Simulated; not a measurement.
# NbH (I4/mmm): surface slab from a Python script

A script is to give a surface slab; the system is NbH (I4/mmm).

Computed with an electronic-structure code, driven from Python. Level of theory: DFT LDA, plane waves, PAW.

## Step 1: The structure

The structure is tetragonal, space group I4/mmm (No. 139). The conventional cell has a = 3.214 Å, b = 3.214 Å, c = 3.969 Å, α = 90.00°, β = 90.00°, γ = 90.00°. Nb (site symmetry 4/mmm) is surrounded by 6 H at 1.98 to 2.27 Å. Around H (site symmetry 4/mmm) lie 6 Nb at 1.98 to 2.27 Å.

The script holds or builds the structure itself.

## Step 2: Script

Input file slab_nbh.py:

```python
"""A surface of NbH: energy and work function."""

import dft as az
from ase import Atoms
from ase.build import surface
from ase.constraints import FixAtoms
import numpy as np


def main() -> None:
    atoms = Atoms(
        ["Nb", "H"],
        scaled_positions=[
            [0.0, 0.0, 0.0],
            [0.5, 0.5, 0.0],
        ],
        cell=[
            [-1.606964, 1.606964, 1.984301],
            [1.606964, -1.606964, 1.984301],
            [1.606964, 1.606964, -1.984301],
        ],
        pbc=True,
    )
    # Miller indices count the vectors of the cell as typed
    slab = surface(atoms, (0, 0, 1), 4, vacuum=7.0)
    slab.pbc = (True, True, False)

    print(slab.get_chemical_formula(), "area {:.3f} A^2, cell height {:.2f} A".format(np.linalg.norm(np.cross(slab.cell[0], slab.cell[1])), slab.cell[2, 2]))
    # hold the lower half
    slab.set_constraint(FixAtoms(mask=slab.positions[:, 2] < slab.positions[:, 2].mean()))


    def settings(structure):
        return (
            az.Crystal.from_ase(structure).calculation()
            .functional("lda")
            .basis(470)
            .occupations("Fermi-Dirac", width=0.1)
        )


    calculation = (
        settings(slab)
        .kpoints(6, 6, 1)
        .relax(force_tolerance=0.03, max_steps=30)
    )
    done = calculation.run(threads=1, backend="cpu")
    rep = done.report

    print(f"slab free energy {rep['free_energy_ev']:.4f} eV, Fermi level {rep['fermi_energy_ev']:.3f} eV")
    print("vacuum reading:", {k: round(v, 3) for k, v in rep.get("vacuum", {}).items() if isinstance(v, float)})

    print("atom   z before  z after (A)")
    for atom, site in zip(slab, done.lattice.sites):
        print(f"{atom.symbol:3s} {atom.z:9.3f} {site.position_ang[2]:9.3f}")


if __name__ == "__main__":
    main()
```

## Step 3: Running it

Launch:

```console
$ python slab_nbh.py
```

Standard output:

```text
H4Nb4 area 9.019 A^2, cell height 20.82 A
DeckWarning: crystal.periodic: the lattice vector that does not repeat stood 0.000° off the slab's normal, 20.818 Å along it as the deck builds it. The run solves the slab on a vector along the normal, 37.436 Å long, with every atom where it was (on the deck's vector they left 14.00 Å outside them, and the widest stretch free of ions among them is 2.27 Å). A fractional position that the run [...]
DeckWarning: crystal.symmetry: narrowed to the stabiliser of the relax constraints — unitary ops 8 → 4; lowered at sites 0, 1, 2, 3, 4, 5, 6, 7 (the operations that carried what is held of a site onto what its image site leaves free; the constrained walk keeps no symmetry that its constraints do not admit)
slab free energy -17831.6450 eV, Fermi level -4.308 eV
vacuum reading: {'free_states_from_ev': -0.079, 'bound_up_to_ev': -0.181}
atom   z before  z after (A)
Nb      7.000     7.000
H       7.000     7.000
Nb      9.273     9.273
H       9.273     9.273
Nb     11.545    11.430
H      11.545    11.439
Nb     13.818    13.618
H      13.818    14.157
```

(Warnings from the package without file and line, shortened.)

Run time: 1.9 min. Hardware: 1 thread of Arm Neoverse V1, shared host; peak memory 0.61 GiB.

## Step 4: What the script built

The run starts from these 8 atoms:

```xyz
8
Lattice="3.017 0.000 0.000 -0.407 2.989 0.000 0.000 0.000 37.436" Properties=species:S:1:pos:R:3 pbc="T T T"
Nb    0.000    0.000    7.000
H     1.305    1.495    7.000
Nb    1.305    1.495    9.273
H     0.000    0.000    9.273
Nb   -0.407    2.989   11.545
H     1.305    1.495   11.545
Nb    1.305    1.495   13.818
H     0.000    0.000   13.818
```

## Step 5: What the engine kept of the run

The report of the run holds:

| item | value |
| --- | --- |
| SCF cycles in all | 54 |
| k-points solved | 13 |
| plane waves | 7831 |
| bands | 36 |
| valence electrons | 56 |
| free energy (eV) | -17831.64502 |
| Fermi level (eV) | -4.308 |
| lowest empty less highest filled level on the mesh, by band count (eV) | -1.389 |

## Step 6: The relaxation, step by step

The steps of the relaxation:

| step | E - E(step 1) (eV/cell) | largest force component (eV/Å) |
| --- | --- | --- |
| 1 | 0.0000 | 0.6662 |
| 2 | -0.0872 | 0.4030 |
| 3 | -0.1036 | 0.2486 |
| 4 | -0.1090 | 0.0301 |
| 5 | -0.1122 | 0.1145 |
| 6 | -0.1174 | 0.1586 |
| 7 | -0.1221 | 0.1333 |
| 8 | -0.1216 | 0.1218 |
| 9 | -0.1240 | 0.0046 |

Step 1 is the start. Step 8 was tried and not accepted.

## Step 7: Summary of results

```
                    quantity                                value
                 free energy  -17831.6450 eV (-2228.9556 eV/atom)
     moves of the relaxation                                    7
               energy gained                        15.5 meV/atom
last largest force component                          0.0046 eV/Å
```

What this shows: After 7 moves the largest shift is 0.340 Å, of atom 8 (H). Notes:
- The structure comes from a database of computed cells and needn't be a stable or known phase.
- The slab is thin and cut from the structure as given; a cut can leave two unlike or polar faces, and the surface energy is then their mean. Miller indices refer to the vectors of the cell as typed, and the lattice isn't relaxed for this functional, so relaxation and surface energy can hold strain.
